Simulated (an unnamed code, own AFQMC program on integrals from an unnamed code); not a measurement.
# BGe (doublet): AFQMC on the coupled-cluster ladder at distance Ge1–B2 = 4.436 Å, 6-31G, part 2 of 3

unnamed code, Gaussian basis, and an in-house AFQMC program on its integrals; all values are calculated; 6-31G, frozen cores.

**11. wB97M-V (unrestricted)**

The input, in.yaml:

```yaml
crystal:
  periodic: [false, false, false]
  atoms:
    - {symbol: Ge, position_ang: [0.000000, 0.000000, 0.000000]}
    - {symbol: B, position_ang: [0.000000, 0.000000, 4.436000]}
basis:
  gaussian: {orbitals: 6-31G}
magnetization: {spin_polarized: true, initial_magnetization: 1}
hamiltonian: {xc: {name: wB97M-V}}
output: {orbitals: {seedname: orbitals}}
```

Started as:

```
> dft run in.yaml --threads 1 --pin off --events-out ev --progress --plain --max-ram 5632MiB --backend cpu
```

Standard output, shortened:

```text
Functional definition: wB97M-V
  name "wB97M-V"
  cite "Mardirossian & Head-Gordon, J. Chem. Phys. 144, 214110 (2016) doi:10.1063/1.4952647"
  cite "Becke, J. Chem. Phys. 107, 8554 (1997) doi:10.1063/1.475007"
  cite "Vydrov & Van Voorhis, J. Chem. Phys. 133, 244103 (2010) doi:10.1063/1.3521275"
  # Of w^i u^j: cxij and so on, Table III.
[...]
  gx(w, u) = 1 - cx + cx01*u + cx10*w
[...]
376 factors; integrals over basis functions are off by at most 6.9e-4 eV
103 factors; integrals over basis functions are off by at most 3.5e-5 eV
[...]
mean field -57173.91252793 eV, -2101.1025315316 hartree, gradient 3.4e-6 eV, S^2 1.750371; 7 other end points of the search recorded, 0 dependent functions left out
reference -57173.91256203 eV, -2101.1025327846 hartree; 19, 18 occupied and 19, 20 virtual orbitals, 376 factors
Total energy: -57173.91256203 eV, -2101.1025327846 hartree
```

Wall time 19 s (1 thread of AMD EPYC 7R13 (Zen 3), shared host); peak memory 1.6 GiB.

From the report: ⟨S²⟩ of the determinant 1.750 (pure doublet: 0.75). The determinant is far from a pure spin state, so its energy mixes those of several spin states (harmless only where they are near-degenerate, as at dissociation).

**12. B2PLYP (unrestricted)**

Changes to in.yaml since step 11:

```diff
@@ -8,3 +8,3 @@
 magnetization: {spin_polarized: true, initial_magnetization: 1}
-hamiltonian: {xc: {name: wB97M-V}}
-output: {orbitals: {seedname: orbitals}}
+hamiltonian: {xc: {name: B2PLYP}}
+correlation: {electrons: outside_noble_gas}
```

Launched as before.

Standard output, shortened:

```text
Functional definition: B2PLYP
  name "B2PLYP"
  cite "Grimme, J. Chem. Phys. 124, 034108 (2006) doi:10.1063/1.2148954"
  cite "Becke, Phys. Rev. A 38, 3098 (1988) doi:10.1103/PhysRevA.38.3098"
  cite "Lee, Yang & Parr, Phys. Rev. B 37, 785 (1988) doi:10.1103/PhysRevB.37.785"
[...]
376 factors; integrals over basis functions are off by at most 6.9e-4 eV
[...]
mean field -57164.67251419 eV, -2100.7629672899 hartree, gradient 7.7e-9 eV, S^2 1.750474; 11 other end points of the search recorded, 0 dependent functions left out
15 core orbitals not correlated: weight in the atoms' cores, before any rotation towards them, 1.000 or more for the frozen orbitals, at most 0.000 for the correlated occupied ones
reference -57164.67264072 eV, -2100.7629719397 hartree; 4, 3 occupied and 19, 20 virtual orbitals, 376 factors
second order -1.44892404 eV of doubles, -0.00000000 eV of singles
Total energy: -57165.06385021 eV, -2100.7773486234 hartree
```

It took 6 s on 1 thread of AMD EPYC 7R13 (Zen 3), shared host; peak memory 1.6 GiB.

From the report: ⟨S²⟩ of the determinant 1.750 (pure doublet: 0.75). The determinant is far from a pure spin state, so its energy mixes those of several spin states (harmless only where they are near-degenerate, as at dissociation).

**13. CCSDTQ on UHF**

Changes to in.yaml since step 12:

```diff
@@ -8,3 +8,2 @@
 magnetization: {spin_polarized: true, initial_magnetization: 1}
-hamiltonian: {xc: {name: B2PLYP}}
-correlation: {electrons: outside_noble_gas}
+correlation: {method: ccsdtq, electrons: outside_noble_gas}
```

Started as:

```
> dft run in.yaml --threads 1 --pin off --events-out ev --progress --plain --max-ram 16896MiB --backend cuda --devices 0, --max-vram 18GiB
```

Standard output, shortened:

```text
Functional definition: HF
  name "HF"
  cite "Fock, Z. Phys. 61, 126 (1930) doi:10.1007/BF01340294"
  parent pbe
[...]
600 factors; integrals over basis functions are off by at most 4.6e-8 eV
[...]
mean field -57130.61119334 eV, -2099.5112368361 hartree, gradient 1.2e-6 eV, S^2 1.750935; 36 other end points of the search recorded, 0 dependent functions left out
[...]
reference -57130.61119334 eV, -2099.5112368361 hartree; 4, 3 occupied and 19, 20 virtual orbitals, 600 factors
second order -1.08905047 eV of doubles, -0.00000000 eV of singles
cycle   1  -1.49863955 eV  change   -4.1e-1 eV  update   7.2e-2
[...]
cycle 235  -1.83902291 eV  change    3.3e-9 eV  update   4.1e-7
Total energy: -57132.45021625 eV, -2099.5788196814 hartree
```

It took 48 s on 1 × NVIDIA H100 80GB HBM3 with 1 thread of AMD EPYC 7R13 (Zen 3), shared host; peak host memory 1.6 GiB.

From the report: ⟨S²⟩ of the determinant 1.751 (pure doublet: 0.75); correlation -1.8390 eV; T1 0.007; largest double amplitude 0.42. The determinant is far from a pure spin state, so its energy mixes those of several spin states (harmless only where they are near-degenerate, as at dissociation).

**14. Phaseless AFQMC, CISD trial on UHF**

It reads the integrals that the CCSD(T) run on this determinant wrote.

Started as:

```
> afqmc ham --method phaseless --trial cisd --walkers 4000 --populations 20 --least-time 60 --time-step 0.005 --steps-per-block 50 --equilibration-blocks 40 --max-blocks 4000 --target-error 0.00032 --factor-cut 1e-05 --start spin_pure --seed 940 --release-times 0.24,0.51,0.99,1.62,2.4 --release-step 0.03 --release-every 3 --taylor-order 6
```

Standard output:

```text
orbitals 23  electrons 4 3  factors 134 of 376
reference energy -2099.51123532 Eh
CCSD correlation -0.06708700 Eh in 28 cycles, weight of the determinant in the CISD state 0.9176
energy of the start -2099.579243 Eh
 block  time / (1/Eh)  mean weight  energy / Eh
     1     0.250  1.0000  -2099.578641
     2     0.500  0.9999  -2099.578367
     3     0.750  0.9999  -2099.578272
     4     1.000  0.9999  -2099.578256
     5     1.250  0.9999  -2099.578265
     6     1.500  1.0000  -2099.578316
     7     1.750  0.9999  -2099.578308
     8     2.000  0.9999  -2099.578320
     9     2.250  0.9999  -2099.578406
    10     2.500  1.0000  -2099.578439
    11     2.750  1.0000  -2099.578484
    13     3.250  1.0000  -2099.578480
    15     3.750  1.0001  -2099.578515
    17     4.250  1.0000  -2099.578606
    19     4.750  1.0001  -2099.578628
    21     5.250  1.0001  -2099.578575
    23     5.750  1.0001  -2099.578725
    25     6.250  1.0000  -2099.578725
    27     6.750  1.0000  -2099.578588
    29     7.250  1.0001  -2099.578642
    31     7.750  1.0001  -2099.578763
    33     8.250  0.9999  -2099.578677
    35     8.750  0.9998  -2099.578747
    37     9.250  1.0003  -2099.578487
    39     9.750  1.0000  -2099.578463
    41    10.250  1.0001  -2099.578539
    43    10.750  0.9999  -2099.578722
    45    11.250  1.0000  -2099.578761
    47    11.750  1.0001  -2099.578653
    49    12.250  0.9998  -2099.578660
    51    12.750  1.0001  -2099.578625
    53    13.250  1.0000  -2099.578688
    55    13.750  0.9999  -2099.578605
    57    14.250  0.9999  -2099.578641
    59    14.750  1.0001  -2099.578571
    61    15.250  1.0000  -2099.578592
    63    15.750  1.0001  -2099.578565
    65    16.250  1.0001  -2099.578582
    67    16.750  1.0001  -2099.578777
    69    17.250  1.0001  -2099.578747
    71    17.750  0.9999  -2099.578481
    73    18.250  0.9998  -2099.578681
    75    18.750  1.0002  -2099.578665
    77    19.250  1.0000  -2099.578461
    79    19.750  0.9998  -2099.578543
    81    20.250  0.9998  -2099.578160
    83    20.750  0.9998  -2099.578383
    85    21.250  0.9998  -2099.578391
    87    21.750  1.0002  -2099.578468
    89    22.250  0.9998  -2099.578679
error from the spread of 20 populations
released: time / (1/Eh)  energy / Eh  error  mean overlap
  0.24  -2099.578693  0.000056  0.9998
  0.51  -2099.578762  0.000067  0.9987
  0.99  -2099.578760  0.000025  0.9982
  1.62  -2099.578735  0.000026  0.9987
  2.40  -2099.578780  0.000024  0.9997
energy -2099.578584 +/- 0.000032 Eh
```

Energy -57132.4438 ± 0.0009 eV. Caveats: constraint bias not in the error; other amplitudes.

**15. Phaseless AFQMC, single-determinant trial on UHF**

It reads the integrals that the CCSD(T) run on this determinant wrote.

Started as:

```
> afqmc ham --method phaseless --trial hf --walkers 4000 --populations 20 --least-time 40 --time-step 0.005 --steps-per-block 20 --equilibration-blocks 160 --max-blocks 4000 --target-error 0.0016 --factor-cut 1e-05 --start spin_pure --seed 7097 --taylor-order 6
```

Standard output:

```text
orbitals 23  electrons 4 3  factors 134 of 376
reference energy -2099.51123532 Eh
CCSD correlation -0.06708700 Eh in 28 cycles, weight of the determinant in the CISD state 0.9176
energy of the start -2099.511088 Eh
 block  time / (1/Eh)  mean weight  energy / Eh
     1     0.100  1.0003  -2099.517736
     2     0.200  1.0002  -2099.523336
     3     0.300  1.0002  -2099.528211
     4     0.400  1.0002  -2099.532293
     5     0.500  1.0003  -2099.535842
     6     0.600  1.0003  -2099.539246
     7     0.700  1.0002  -2099.542117
     8     0.800  1.0001  -2099.544496
     9     0.900  1.0001  -2099.546704
    10     1.000  1.0002  -2099.549434
    13     1.300  1.0001  -2099.555234
    19     1.900  1.0001  -2099.562355
    25     2.500  1.0000  -2099.566938
    31     3.100  1.0001  -2099.569566
    37     3.700  1.0001  -2099.572122
    43     4.300  1.0001  -2099.574131
    49     4.900  1.0000  -2099.575055
    55     5.500  1.0001  -2099.576494
    61     6.100  1.0000  -2099.576210
    67     6.700  1.0000  -2099.576020
    73     7.300  1.0001  -2099.576770
    79     7.900  1.0001  -2099.575867
    85     8.500  1.0000  -2099.576506
    91     9.100  0.9997  -2099.576139
    97     9.700  1.0002  -2099.575151
   103    10.300  1.0000  -2099.575200
   109    10.900  1.0000  -2099.572976
   115    11.500  1.0000  -2099.572488
   121    12.100  1.0001  -2099.574010
   127    12.700  1.0000  -2099.575449
   133    13.300  0.9999  -2099.574526
   139    13.900  0.9998  -2099.574933
   145    14.500  1.0002  -2099.574840
   151    15.100  1.0000  -2099.574509
   157    15.700  1.0000  -2099.573283
   163    16.300  1.0000  -2099.573314
   169    16.900  0.9997  -2099.573694
   175    17.500  0.9998  -2099.572690
   181    18.100  0.9997  -2099.572686
   187    18.700  0.9997  -2099.572477
   193    19.300  1.0001  -2099.572645
   199    19.900  1.0000  -2099.573080
   205    20.500  0.9998  -2099.572900
   211    21.100  0.9999  -2099.572519
   217    21.700  1.0000  -2099.572654
   223    22.300  1.0001  -2099.572609
   229    22.900  0.9999  -2099.573560
   235    23.500  0.9997  -2099.573290
error from the spread of 20 populations
energy -2099.573064 +/- 0.000543 Eh
```

Energy -57132.2936 ± 0.0148 eV. Caveats: constraint bias not in the error; other amplitudes.

**16. Free-projection AFQMC, first-order trial on UHF (settings varied)**

It reads the integrals that the CCSD(T) run on this determinant wrote.

Started as:

```
> afqmc ham --method free --trial mp1 --walkers 100 --time-step 0.02 --max-blocks 60 --target-error 0.00128 --factor-cut 0.0001 --seed 2178 --times 0.0,0.4,0.8,1.6,2.4 --taylor-order 10
```

Standard output:

```text
orbitals 23  electrons 4 3  factors 115 of 376
reference energy -2099.51123532 Eh
CCSD correlation -0.06708704 Eh in 28 cycles, weight of the determinant in the CISD state 0.9176
repeat  energy at the last time / Eh  error
    10  -2099.578536  0.000813
    20  -2099.578757  0.000500
    30  -2099.578845  0.000458
time / (1/Eh)  energy / Eh  error  mean overlap
  0.00  -2099.578516  0.000286  1.0480
  0.40  -2099.578999  0.000287  1.0419
  0.80  -2099.578873  0.000373  1.0454
  1.60  -2099.579332  0.000412  1.0402
  2.40  -2099.578819  0.000443  1.0542
energy -2099.578819 +/- 0.000443 Eh
```

Hardware: 1 × NVIDIA H100 80GB HBM3 with 2 threads of AMD EPYC 7R13 (Zen 3), shared host.

Energy -57132.4502 ± 0.0120 eV. Caveats: remainder of the start not in the error; start is not spin pure; other amplitudes.

**17. CCSD(T) on ROHF**

The input, in.yaml:

```yaml
crystal:
  periodic: [false, false, false]
  atoms:
    - {symbol: Ge, position_ang: [0.000000, 0.000000, 0.000000]}
    - {symbol: B, position_ang: [0.000000, 0.000000, 4.436000]}
basis:
  gaussian: {orbitals: 6-31G}
magnetization: {spin_polarized: false, initial_magnetization: 1}
correlation: {method: ccsd_t, electrons: outside_noble_gas, hamiltonian_folder: ham}
```

Started as:

```
> dft run in.yaml --threads 1 --pin off --events-out ev --progress --plain --max-ram 16896MiB --backend cuda --devices 0, --max-vram 18GiB
```

Standard output, shortened:

```text
Functional definition: HF
  name "HF"
  cite "Fock, Z. Phys. 61, 126 (1930) doi:10.1007/BF01340294"
  parent pbe
[...]
376 factors; integrals over basis functions are off by at most 6.9e-4 eV
[...]
mean field -57129.05308371 eV, -2099.4539773635 hartree, gradient 6.0e-6 eV, S^2 0.750000; 21 other end points of the search recorded, 0 dependent functions left out
[...]
determinant -57129.05308371 eV, -2099.4539773635 hartree, with singles and doubles -57131.29497255 eV, -2099.5363652586 hartree
[...]
reference -57127.90371869 eV, -2099.4117389778 hartree; 4, 3 occupied and 19, 20 virtual orbitals, 376 factors
second order -2.54458330 eV of doubles, -0.01194462 eV of singles
cycle   1  -4.44459914 eV  change    1.8e-6 eV  update   4.2e-6
[...]
cycle   3  -4.44459369 eV  change    8.0e-7 eV  update   4.0e-6
perturbative correction -0.06568542 eV, -0.0024138946 hartree
WARN: these amplitudes may be one of several solutions (largest doubles amplitude 0.31, level shift 4.51 eV)
Total energy: -57132.41399779 eV, -2099.5774886778 hartree
```

Wall time 52 s (1 × NVIDIA H100 80GB HBM3 with 1 thread of AMD EPYC 7R13 (Zen 3), shared host); peak host memory 1.6 GiB.

From the report: correlation -4.5103 eV; T1 0.246; largest double amplitude 0.31. The report flags that the cluster equations may have other roots.

This run also writes the integrals to the folder ham.

**18. Full CI in the symmetry of the determinant**

The input, in.yaml:

```yaml
crystal:
  periodic: [false, false, false]
  atoms:
    - {symbol: Ge, position_ang: [0.000000, 0.000000, 0.000000]}
    - {symbol: B, position_ang: [0.000000, 0.000000, 4.436000]}
basis:
  gaussian: {orbitals: 6-31G, occupation: {up: {"A1": 11, "A2": 1, "B1": 4, "B2": 3}, down: {"A1": 11, "A2": 1, "B1": 3, "B2": 3}}}
magnetization: {spin_polarized: false, initial_magnetization: 1}
correlation: {method: fci, electrons: outside_noble_gas}
```

Launched as before.

Standard output, shortened:

```text
Functional definition: HF
  name "HF"
  cite "Fock, Z. Phys. 61, 126 (1930) doi:10.1007/BF01340294"
  parent pbe
[...]
600 factors; integrals over basis functions are off by at most 4.6e-8 eV
[...]
mean field -57127.90360075 eV, -2099.4117346439 hartree, gradient 2.8e-6 eV, S^2 0.750000; 0 other end points of the search recorded, 0 dependent functions left out
[...]
unrestricted determinant -57130.61119334 eV, -2099.5112368361 hartree, S^2 1.7509
15 core orbitals not correlated: weight in the atoms' cores, before any rotation towards them, 1.000 or more for the frozen orbitals, at most 0.000 for the correlated occupied ones
reference -57127.90360075 eV, -2099.4117346439 hartree; 4, 3 occupied and 19, 20 virtual orbitals, 600 factors
state -57132.43321103 eV, -2099.5781947513 hartree
Total energy: -57132.43321103 eV, -2099.5781947513 hartree
```

Run time: 11 s. Hardware: 1 × NVIDIA H100 80GB HBM3 with 1 thread of AMD EPYC 7R13 (Zen 3), shared host; peak host memory 1.6 GiB.

From the report: 3,920,660 determinants, symmetry B1.

(Continued in part 3 of 3.)
